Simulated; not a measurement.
# FeSi: levels at named points

The task, for FeSi: read the levels at named points of the zone under several functionals.

Program: an electronic-structure code. Level of theory: DFT PBE, scalar-relativistic, plane waves, PAW. These are calculated values, not measurements.

That is the level of the relaxation; later steps name their own.

**Measured values to compare with.**

“Near coincidence of metal-insulator transition and quantum critical fluctuations: Electronic ground state and magnetic order in Fe1-xCoxSi”, 2023, arxiv:2303.13999 reports, for a powder of FeSi at 300 K: lattice constant a 4.4845 ± 0.0002 Å.

The runs below are set against these values where they give the same quantity.

## (1) Starting point

Symmetry: P2_13, No. 198, cubic system. Conventional cell: a = 4.551 Å, b = 4.551 Å, c = 4.551 Å, α = 90.00°, β = 90.00°, γ = 90.00°. Around Fe (site symmetry 3) lie 7 Si at 2.30 to 2.53 Å. Si (site symmetry 3) has 7 Fe at 2.30 to 2.53 Å as nearest neighbours.

Structure file:

```cif
data_structure
_symmetry_space_group_name_H-M 'P2_13'
_symmetry_Int_Tables_number 198
_cell_length_a 4.5507
_cell_length_b 4.5507
_cell_length_c 4.5507
_cell_angle_alpha 90.000
_cell_angle_beta 90.000
_cell_angle_gamma 90.000
_cell_volume 94.24
loop_
_atom_site_label
_atom_site_type_symbol
_atom_site_symmetry_multiplicity
_atom_site_Wyckoff_symbol
_atom_site_fract_x
_atom_site_fract_y
_atom_site_fract_z
_atom_site_occupancy
Fe1 Fe 4 a 0.13800 0.13800 0.13800 1
Si1 Si 4 a 0.84600 0.84600 0.84600 1
```

## (2) A first look at the start

Input file input.yaml:

```yaml
crystal:
  lattice:
    - [4.5507, 0.0, 0.0]
    - [0.0, 4.5507, 0.0]
    - [0.0, 0.0, 4.5507]
  atoms:
    - { symbol: Fe, position: [0.138, 0.138, 0.138], spin: 4.0 }
    - { symbol: Fe, position: [0.362, 0.862, 0.638], spin: 4.0 }
    - { symbol: Fe, position: [0.638, 0.362, 0.862], spin: 4.0 }
    - { symbol: Fe, position: [0.862, 0.638, 0.362], spin: 4.0 }
    - { symbol: Si, position: [0.846, 0.846, 0.846] }
    - { symbol: Si, position: [0.654, 0.154, 0.346] }
    - { symbol: Si, position: [0.346, 0.654, 0.154] }
    - { symbol: Si, position: [0.154, 0.346, 0.654] }
basis:
  ecutwfc: 420
kpoints:
  mp_grid: { grid: [4, 4, 4] }
hamiltonian:
  xc: pbe
scf:
  occupations: { method: gaussian, width: 0.1 }
  lower_state_search: "off"
output:
  forces: true
  stress: true
  eigenvalues: true
  populations: true
magnetization:
  spin_polarized: true
```

On the command line:

```sh
$ dft run input.yaml --threads 2 --pin off --max-ram 5120MiB --backend cpu --events-out ev --progress --plain --runs-dir out
```

The log of the run, cut to the lines that bear on the results:

```text
Warning: RAYON_NUM_THREADS=2 ignored (pool sized by the plan → 2); use --threads N
[...]
Pseudopotentials: kind: paw
Pseudopotential: Fe, paw, valence charge 16, recommended cutoff 420 eV (normal), Fe.paw
Pseudopotential: Si, paw, valence charge 4, recommended cutoff 420 eV (normal), Si.paw
Functional definition: PBE
[...]
Crystal: 8 atoms, lattice volume = 94.240 Å³
Basis set: ecut = 420 eV, 1839 PW (Γ), exchange–correlation on 64×64×64 points (8 copies of the dense FFT grid, shifted against one another)
Bands: 58, of which v1, the nominal top of the filled ones, is band 40 counted from 1 (39 counted from 0)
Symmetry: 12 space group operations
Space group: P213 (ITA 198), of the structure as read, at distance tolerance 4.6e-5 Å
[...]
  atom   6  Si     0.14073781     0.14073781    -0.14073781
  atom   7  Si    -0.14073781     0.14073781     0.14073781
  atom   8  Si     0.14073781    -0.14073781     0.14073781
[...]
--- Stress (GPa, compression-positive) ---
      -10.664098       0.000000      -0.000000
        0.000000     -10.664098       0.000000
       -0.000000       0.000000     -10.664098
  P = ⅓ Tr σ = -10.6641 GPa (-106.641 kbar)
--- Band table (eV; the first three rows and the last of 22) ---
[...]
--- Löwdin populations: 8 sites ---
  site symbol       q [e]    m [muB]
     0     Fe     15.6847     1.0923
     1     Fe     15.6847     1.0923
     2     Fe     15.6847     1.0923
     3     Fe     15.6847     1.0923
     4     Si      4.0667    -0.1016
     5     Si      4.0667    -0.1016
     6     Si      4.0667    -0.1016
     7     Si      4.0667    -0.1016
  spilling = 0.012430 (of n_electrons = 80.000000)
```

Run time: 15 s. Hardware: 2 threads of Arm Neoverse N1, shared host; peak memory 0.38 GiB.

Site by site:

```tsv
atom	moment in the atom's sphere (μB)	Löwdin electrons
Fe1	1.06	15.68
Fe2	1.06	15.68
Fe3	1.06	15.68
Fe4	1.06	15.68
Si5	-0.05	4.07
Si6	-0.05	4.07
Si7	-0.05	4.07
Si8	-0.05	4.07
```

The Löwdin counts miss 0.99 of the 80 electrons, which the atomic orbitals do not span, so they are no charges.

From the probe: pressure -10.7 GPa, largest force 0.24 eV/Å, gap on this mesh none (metal). Stress or forces are large, so a loose relaxation on a coarse mesh comes first.

## (3) A loose first relaxation

Input file input.yaml:

```yaml
crystal:
  lattice:
    - [4.5507, 0.0, 0.0]
    - [0.0, 4.5507, 0.0]
    - [0.0, 0.0, 4.5507]
  atoms:
    - { symbol: Fe, position: [0.138, 0.138, 0.138], spin: 1.17 }
    - { symbol: Fe, position: [0.362, 0.862, 0.638], spin: 1.17 }
    - { symbol: Fe, position: [0.638, 0.362, 0.862], spin: 1.17 }
    - { symbol: Fe, position: [0.862, 0.638, 0.362], spin: 1.17 }
    - { symbol: Si, position: [0.846, 0.846, 0.846] }
    - { symbol: Si, position: [0.654, 0.154, 0.346] }
    - { symbol: Si, position: [0.346, 0.654, 0.154] }
    - { symbol: Si, position: [0.154, 0.346, 0.654] }
basis:
  ecutwfc: 420
kpoints:
  mp_grid: { grid: [4, 4, 4] }
hamiltonian:
  xc: pbe
scf:
  occupations: { method: gaussian, width: 0.1 }
output:
  forces: true
  stress: true
  eigenvalues: true
  populations: true
magnetization:
  spin_polarized: true
relax:
  adjacent_minimum: "off"
  f_tol: 0.05
  max_steps: 80
  cell: { stress_tol: 0.5 }
```

On the command line:

```sh
$ dft run input.yaml --threads 2 --pin off --max-ram 5120MiB --backend cpu --events-out ev --progress --plain --runs-dir out
```

The log of the run:

```text
Warning: RAYON_NUM_THREADS=2 ignored (pool sized by the plan → 2); use --threads N
Engine: dft, aarch64-unknown-linux-gnu
[... 4 set-up lines as earlier in the session ...]
  parameter kappa = 0.804
  parameter beta = 0.06672455060314922
  exchange = pbe_x(kappa = kappa, mu = beta*pi^2/3)
  correlation = pbe_c(beta = beta)
Crystal: 8 atoms, lattice volume = 94.240 Å³
Basis set: ecut = 420 eV, 1839 PW (Γ), exchange–correlation on 64×64×64 points (8 copies of the dense FFT grid, shifted against one another)
Bands: 51, of which v1, the nominal top of the filled ones, is band 40 counted from 1 (39 counted from 0)
[... 2 set-up lines as earlier in the session ...]
Magnetic group: BNS 198.9 (UNI 1511), of the structure as read, at distance tolerance 4.6e-5 Å
k-points: 11 of 64 (time reversal used)
Non-local potential: Fe, projectors of the file, l = 0: 3, l = 1: 2, l = 2: 3, l = 3: 1
Non-local potential: Si, projectors of the file, l = 0: 2, l = 1: 2, l = 2: 2
PAW form: soft (Blöchl's): semilocal exchange-correlation on the pseudo side does not see the compensation charge
PAW one-centre angular grid: Fe, 590 points (default); XC on 64 Gauss nodes
PAW one-centre angular grid: Si, 110 points (default); XC on 64 Gauss nodes
Initial density: superposition of atomic densities (chi_scale 0.1, normalization cell)
Starting moments: Σ|m| = 4.68 μB on 4 of 8 sites
Initial wavefunctions: pseudopotential atomic-orbital guess
Functional: x = pbe(κ = 0.804, μ = 0.2195149727645171), c = pbe(β = 0.06672455060314922)
SCF iter   1: F=—  HF=-20465.494026 eV  |F-HF|=—  |Δ(HF+E_count)|=         —  Δρ=4.65e-2 (↑3.80e-2 ↓4.65e-2)  dr2=4.10e0  dr2_m=6.14e-2  M=3.994 μB ∫|m|=4.702 μB  β_m=0.30  ethr=3.10e-3  ⟨swp⟩=6.6  Hψ=4205  notcnv=0  defer=3
Mixer restart at iter 1: flushing history
preconditioner: auto → Kerker (q_TF=auto, 2.655 Å⁻¹)  [metal: Δε(μ)=0.039 eV  Ē_g=6.456 eV  σ=0.100 eV  W_gap=0.22  n_scr=26 (ndim 8)  ℏωp=26.5 eV  f_vac=0.000  D(μ)=6.26/eV (n_scr^D=80)]
spin=Collinear: Kerker preconditioning applied to the charge; magnetization (m = ρ↑ − ρ↓) channel mixes plain (no charge-response kernel on spin).
SCF iter   2: F=—  HF=-20464.361495 eV  |F-HF|=—  |Δ(HF+E_count)|=    1.13e0  Δρ=1.98e-2 (↑1.53e-2 ↓1.98e-2)  dr2=9.88e-1  dr2_m=5.67e-2  M=4.038 μB ∫|m|=4.806 μB  β_m=0.35  ethr=3.10e-3  ⟨swp⟩=2.1  Hψ=1742  notcnv=0  defer=91
SCF iter   3: F=—  HF=-20466.299958 eV  |F-HF|=—  |Δ(HF+E_count)|=    1.94e0  Δρ=1.45e-2 (↑1.45e-2 ↓1.42e-2)  dr2=9.53e-1  dr2_m=3.13e-2  M=4.024 μB ∫|m|=4.837 μB  β_m=0.64  ethr=1.24e-3  ⟨swp⟩=2.0  Hψ=1253  notcnv=0  defer=91
SCF iter   4: F=—  HF=-20469.021259 eV  |F-HF|=—  |Δ(HF+E_count)|=    2.72e0  Δρ=7.95e-3 (↑7.91e-3 ↓7.95e-3)  dr2=4.19e-1  dr2_m=5.70e-4  M=3.922 μB ∫|m|=4.854 μB  β_m=0.81  ethr=1.19e-3  ⟨swp⟩=3.0  Hψ=1916  notcnv=0  defer=91
SCF iter   5: F=—  HF=-20468.898215 eV  |F-HF|=—  |Δ(HF+E_count)|=   1.23e-1  Δρ=8.84e-3 (↑8.84e-3 ↓7.12e-3)  dr2=1.91e-1  dr2_m=7.95e-4  M=3.852 μB ∫|m|=4.807 μB  β_m=0.91  ethr=5.23e-4  ⟨swp⟩=2.4  Hψ=1991  notcnv=0  defer=87
SCF iter   6: F=—  HF=-20468.966924 eV  |F-HF|=—  |Δ(HF+E_count)|=         —  Δρ=5.33e-3 (↑5.33e-3 ↓4.18e-3)  dr2=7.35e-2  dr2_m=3.23e-4  M=3.865 μB ∫|m|=4.811 μB  β_m=0.91  ethr=2.38e-4  ⟨swp⟩=2.0  Hψ=1505  notcnv=0  defer=87
Mixer restart at iter 6: flushing history
SCF iter   7: F=—  HF=-20468.989826 eV  |F-HF|=—  |Δ(HF+E_count)|=   2.29e-2  Δρ=7.88e-3 (↑7.88e-3 ↓5.34e-3)  dr2=9.93e-2  dr2_m=1.48e-3  M=3.910 μB ∫|m|=4.856 μB  β_m=0.62  ethr=9.19e-5  ⟨swp⟩=2.0  Hψ=2069  notcnv=0  defer=87
SCF iter   8: F=—  HF=-20468.969173 eV  |F-HF|=—  |Δ(HF+E_count)|=   2.07e-2  Δρ=2.14e-3 (↑2.14e-3 ↓1.33e-3)  dr2=5.53e-3  dr2_m=1.65e-4  M=3.893 μB ∫|m|=4.839 μB  β_m=0.82  ethr=9.19e-5  ⟨swp⟩=2.0  Hψ=1777  notcnv=0  defer=87
SCF iter   9: F=—  HF=-20468.968159 eV  |F-HF|=—  |Δ(HF+E_count)|=   1.01e-3  Δρ=9.36e-4 (↑9.36e-4 ↓7.19e-4)  dr2=1.64e-3  dr2_m=1.07e-5  M=3.889 μB ∫|m|=4.835 μB  β_m=0.91  ethr=6.92e-6  ⟨swp⟩=2.0  Hψ=1512  notcnv=0  defer=87
SCF iter  10: F=—  HF=-20468.968064 eV  |F-HF|=—  |Δ(HF+E_count)|=   9.52e-5  Δρ=4.61e-5 (↑3.85e-5 ↓4.61e-5)  dr2=3.93e-6  dr2_m=3.22e-8  M=3.886 μB ∫|m|=4.831 μB  β_m=0.96  ethr=2.05e-6  ⟨swp⟩=2.0  Hψ=1521  notcnv=0  defer=87
SCF iter  11: F=—  HF=-20468.968029 eV  |F-HF|=—  |Δ(HF+E_count)|=   3.51e-5  Δρ=8.96e-6 (↑8.96e-6 ↓5.79e-6)  dr2=1.02e-7  dr2_m=1.88e-8  M=3.885 μB ∫|m|=4.830 μB  β_m=0.98  ethr=4.91e-9  ⟨swp⟩=2.1  Hψ=2014  notcnv=0  defer=87
SCF iter  12: F=—  HF=-20468.968029 eV  |F-HF|=—  |Δ(HF+E_count)|=   3.25e-8  Δρ=6.93e-6 (↑5.53e-6 ↓6.93e-6)  dr2=1.26e-7  dr2_m=4.65e-10  M=3.885 μB ∫|m|=4.830 μB  β_m=0.98  ethr=1.27e-10  ⟨swp⟩=2.0  Hψ=1661  notcnv=0  defer=87
SCF iter  13: F=—  HF=-20468.968029 eV  |F-HF|=—  |Δ(HF+E_count)|=   2.99e-9  Δρ=1.25e-6 (↑9.44e-7 ↓1.25e-6)  dr2=3.55e-9  dr2_m=2.19e-11  M=3.885 μB ∫|m|=4.830 μB  β_m=0.99  ethr=1.27e-10  ⟨swp⟩=2.0  Hψ=1458  notcnv=0  defer=87
SCF iter  14: F=-20468.968029 eV  HF=-20468.968029 eV  |F-HF|=1.09e-11  |Δ(HF+E_count)|=  1.60e-10  Δρ=8.98e-8 (↑8.98e-8 ↓7.47e-8)  dr2=1.72e-11  dr2_m=1.46e-13  M=3.885 μB ∫|m|=4.830 μB  ethr=4.44e-12  ⟨swp⟩=7.1  Hψ=3906  notcnv=0
SCF 1 converged in 14 iterations: F = -20468.968029 eV  dr2 = 1.72e-11
relax step   1: F+E_penalty+E_count = -20468.96802853 eV  Δ(F+E_penalty+E_count) = +0.000e0 eV  max|allowed force component| = 1.407e-1 eV/Å  Δτ_max = 0.0000 Å  P = -10.664 GPa  Ω = 94.240 Å³  (14 SCF iters, dr2 threshold 1.00e-7 eV, accepted)
[... 21 lines left out ...]
relax step   2: F+E_penalty+E_count = -20469.13426050 eV  Δ(F+E_penalty+E_count) = -1.662e-1 eV  max|allowed force component| = 1.214e-1 eV/Å  Δτ_max = 0.0056 Å  P = -4.958 GPa  Ω = 90.891 Å³  energy of the carried Pulay correction = +1.226e-3 eV  (12 SCF iters, dr2 threshold 8.00e-7 eV, accepted)
[... 26 lines left out ...]
relax step   3: F+E_penalty+E_count = -20469.25823913 eV  Δ(F+E_penalty+E_count) = -1.240e-1 eV  max|allowed force component| = 1.455e-1 eV/Å  Δτ_max = 0.0160 Å  P = -1.106 GPa  Ω = 88.129 Å³  energy of the carried Pulay correction = +2.271e-3 eV  (16 SCF iters, dr2 threshold 8.00e-7 eV, accepted)
[... 16 lines left out ...]
relax step   4: F+E_penalty+E_count = -20469.23046022 eV  Δ(F+E_penalty+E_count) = +2.778e-2 eV  max|allowed force component| = 1.891e-1 eV/Å  Δτ_max = 0.0355 Å  P = +6.088 GPa  Ω = 85.932 Å³  energy of the carried Pulay correction = +3.125e-3 eV  (10 SCF iters, dr2 threshold 8.00e-7 eV, rejected (line search))
[... 17 lines left out ...]
relax step   5: F+E_penalty+E_count = -20469.27739053 eV  Δ(F+E_penalty+E_count) = -1.915e-2 eV  max|allowed force component| = 3.126e-2 eV/Å  Δτ_max = 0.0166 Å  P = +0.378 GPa  Ω = 87.776 Å³  energy of the carried Pulay correction = +2.407e-3 eV  (11 SCF iters, accepted)
[... 15 lines left out ...]
relax step   6: F+E_penalty+E_count = -20469.27544813 eV  Δ(F+E_penalty+E_count) = +1.942e-3 eV  max|allowed force component| = 3.113e-2 eV/Å  Δτ_max = 0.0000 Å  P = +0.369 GPa  Ω = 87.776 Å³  stress off target by 3.69e-1 GPa  SCF on the basis re-selected at this cell (its energy is not comparable with the rows above)  (8 SCF iters)
basis re-selected at this cell: Δ(F+E_penalty+E_count) = +1.942e-3 eV, ΔP = -0.009 GPa vs the last step (what re-selecting the basis moved, of the pressure what is left beyond the Pulay correction that the steps carried, after the strain that the cell walked since its last selection, with what the two solves' SCF thresholds leave and, on support functions, any second-order correction that the steps lacked; it is no measure of the basis error at this ecutwfc). The dense FFT grid was sized anew with the basis: this SCF ran on 30×30×30 points, the steps before it on 32×32×32, so part of this shift can come from that change (see relax.cell in the input reference). This SCF's stress stands 3.69e-1 GPa from its target on what of the cell is left free (relax.cell.stress_tol is 5.00e-1 GPa) and its largest allowed force component is 3.11e-2 eV/Å (relax.f_tol is 5.00e-2 eV/Å): within both
SCF converged after 8 iterations
Magnetization: 0.0000 μB (40.0000 up, 40.0000 down)
Absolute magnetization: 0.0000 μB (∫|ρ↑−ρ↓|, with the PAW one-centre terms)
Spin contamination: 0.0000 ħ² per cell (⟨S²⟩ above its minimum at these occupations)
Per-site moments (μB) at R_I (Å): [(3.563856907754577e-8, 0.9386243639304541), (3.563856902065522e-8, 0.9386243639304541), (3.563856934625733e-8, 0.9386243639304541), (3.5638569020487944e-8, 0.9386243639304541), (-5.036711503791556e-9, 0.9386243639304541), (-5.036711397852543e-9, 0.9386243639304541), (-5.036711487535299e-9, 0.9386243639304541), (-5.036711608502956e-9, 0.9386243639304541)]
Free energy (F): -20469.275448 eV
Harris-Foulkes:  -20469.275448 eV  (|F-HF|=5.75e-10)
Internal energy: -20469.258282 eV  (E = F + TS)
E sigma→0 (E₀):  -20469.266865 eV
Entropy (-TS):   -0.017166 eV (-2.146 meV/atom)
Fermi energy:    16.805122 eV
--- Per-component energies (eV) ---
  E_band       = -794.860596
  E_kinetic    = 1611.678554
  E_local      = -10497.082127  (includes V_loc(G=0)·N_el)
  E_nonlocal   = 952.342147
  E_hartree    = 4574.067942
  E_xc         = -709.599100
  E_vxc        = -817.742299  (∫ρ·V_xc dr)
  E_paw        = -7507.481207  (= ΣΔE_a)
  E_vpaw       = -1192.199926  (= ΣTr[D̂ρ^β])
  E_aug_tail   = 0.003801  (compensation charges beyond the density's cutoff)
  E_ewald      = -8893.188292
  E_smearing   = -0.017166  (= −TS)
  E_closure    = 0.000000  (closes the sum)
  Σ components = -20469.275448   (vs F -20469.275448, Δ=0.00e0)
--- Forces (eV/Å), atoms counted from 1 ---
  atom   1  Fe    -0.03113187    -0.03113187    -0.03113187
  atom   2  Fe     0.03113187     0.03113187    -0.03113187
  atom   3  Fe    -0.03113187     0.03113187     0.03113187
  atom   4  Fe     0.03113187    -0.03113187     0.03113187
  atom   5  Si    -0.02028443    -0.02028443    -0.02028443
  atom   6  Si     0.02028443     0.02028443    -0.02028443
  atom   7  Si    -0.02028443     0.02028443     0.02028443
  atom   8  Si     0.02028443    -0.02028443     0.02028443
  max |Σ_I F_I| component: 3.47e-17 eV/Å
--- Stress (GPa, compression-positive) ---
        0.369371       0.000000       0.000000
        0.000000       0.369371       0.000000
        0.000000       0.000000       0.369371
  P = ⅓ Tr σ = 0.3694 GPa (3.694 kbar)
--- Band table (eV; the first three rows and the last of 22) ---
  k-point 0 ↑: bands = ["-69.9325", "-69.9130", "-69.9130", "-69.9130", "-36.2423", "-36.2423", "-36.2423", "-36.1796", "-35.9659", "-35.9659", "-35.9659", "-35.9078", "-35.9078", "-35.8866", "-35.8866", "-35.8866", "3.4156", "8.7982", "8.7982", "8.7982", "11.6247", "11.6247", "11.6247", "13.2319", "13.2319", "13.2319", "13.7360", "13.9388", "13.9388", "14.3009", "14.3009", "14.3009", "14.8343", "14.8343", "14.8343", "16.4389", "16.4389", "16.4389", "16.6809", "16.6809", "17.3980", "17.3980", "17.3980", "19.7712", "19.7712", "19.7712", "20.3589", "20.3589", "21.0390", "21.0390", "21.0390"]
[... 3 lines left out ...]
--- Relaxed structure (5 steps of the walk, 4 accepted, 1 SCFs on fresh bases) ---
  F+E_penalty+E_count = -20469.27544813 eV   max|allowed force component| = 3.113e-2 eV/Å   (the final SCF, on the basis selected at the relaxed cell)
  cell:  # Å, volume = 87.7758 Å³
    - [4.444179042426336, -2.69630192214213e-33, 3.3382785702712086e-33]
    - [-3.0493890786131232e-33, 4.444179042426336, -5.135813185032629e-34]
    - [2.3111159332646827e-33, -5.135813185032629e-34, 4.444179042426336]
  atoms:
    - { symbol: Fe, position: [0.13686208293261892, 0.13686208293261892, 0.13686208293261892] }
    - { symbol: Fe, position: [0.363137917067381, 0.8631379170673809, 0.6368620829326189] }
    - { symbol: Fe, position: [0.6368620829326189, 0.363137917067381, 0.8631379170673809] }
    - { symbol: Fe, position: [0.8631379170673809, 0.6368620829326189, 0.363137917067381] }
    - { symbol: Si, position: [0.8412544146683777, 0.8412544146683777, 0.8412544146683777] }
    - { symbol: Si, position: [0.6587455853316222, 0.15874558533162225, 0.34125441466837764] }
    - { symbol: Si, position: [0.34125441466837764, 0.6587455853316222, 0.15874558533162225] }
    - { symbol: Si, position: [0.15874558533162225, 0.34125441466837764, 0.6587455853316222] }
--- Löwdin populations: 8 sites ---
  site symbol       q [e]    m [muB]
     0     Fe     15.7475     0.0000
     1     Fe     15.7475     0.0000
     2     Fe     15.7475     0.0000
     3     Fe     15.7475     0.0000
     4     Si      3.9962    -0.0000
     5     Si      3.9962    -0.0000
     6     Si      3.9962    -0.0000
     7     Si      3.9962    -0.0000
  spilling = 0.012818 (of n_electrons = 80.000000)
```

Wall time 88 s (2 threads of Arm Neoverse N1, shared host); peak memory 0.41 GiB.

The steps of the relaxation:

| step | E - E(step 1) (eV/cell) | largest force component (eV/Å) | pressure (GPa) | volume (Å³) |
| --- | --- | --- | --- | --- |
| 1 | 0.0000 | 0.1407 | -10.66 | 94.24 |
| 2 | -0.1662 | 0.1214 | -4.96 | 90.89 |
| 3 | -0.2902 | 0.1455 | -1.11 | 88.13 |
| 4 | -0.2624 | 0.1891 | 6.09 | 85.93 |
| 5 | -0.3094 | 0.0313 | 0.38 | 87.78 |
| 6 | -0.3074 | 0.0311 | 0.37 | 87.78 |

Step 1 is the start. Step 6 repeats the geometry before it on a plane-wave basis chosen anew for that cell, so its energy need not be comparable with the rows above. Step 4 was tried and not accepted.

|  | before | after | change |
| --- | --- | --- | --- |
| a (Å) | 4.551 | 4.444 | -2.3 % |
| b (Å) | 4.551 | 4.444 | -2.3 % |
| c (Å) | 4.551 | 4.444 | -2.3 % |
| volume (Å³/atom) | 11.78 | 10.97 | -6.9 % |
| shortest distance (Å) | 2.302 | 2.275 | -1.1 % |
| space group (0.01 Å) | P2_13 | P2_13 | same |

The run keeps the 12 symmetry operations of the start, so it could not have lowered the symmetry.

By site:

```tsv
atom	Löwdin electrons
Fe1	15.75
Fe2	15.75
Fe3	15.75
Fe4	15.75
Si5	4.00
Si6	4.00
Si7	4.00
Si8	4.00
```

The Löwdin counts miss 1.03 of the 80 electrons, which the atomic orbitals do not span, so they are no charges.

(Part 1 of 3 ends here.)
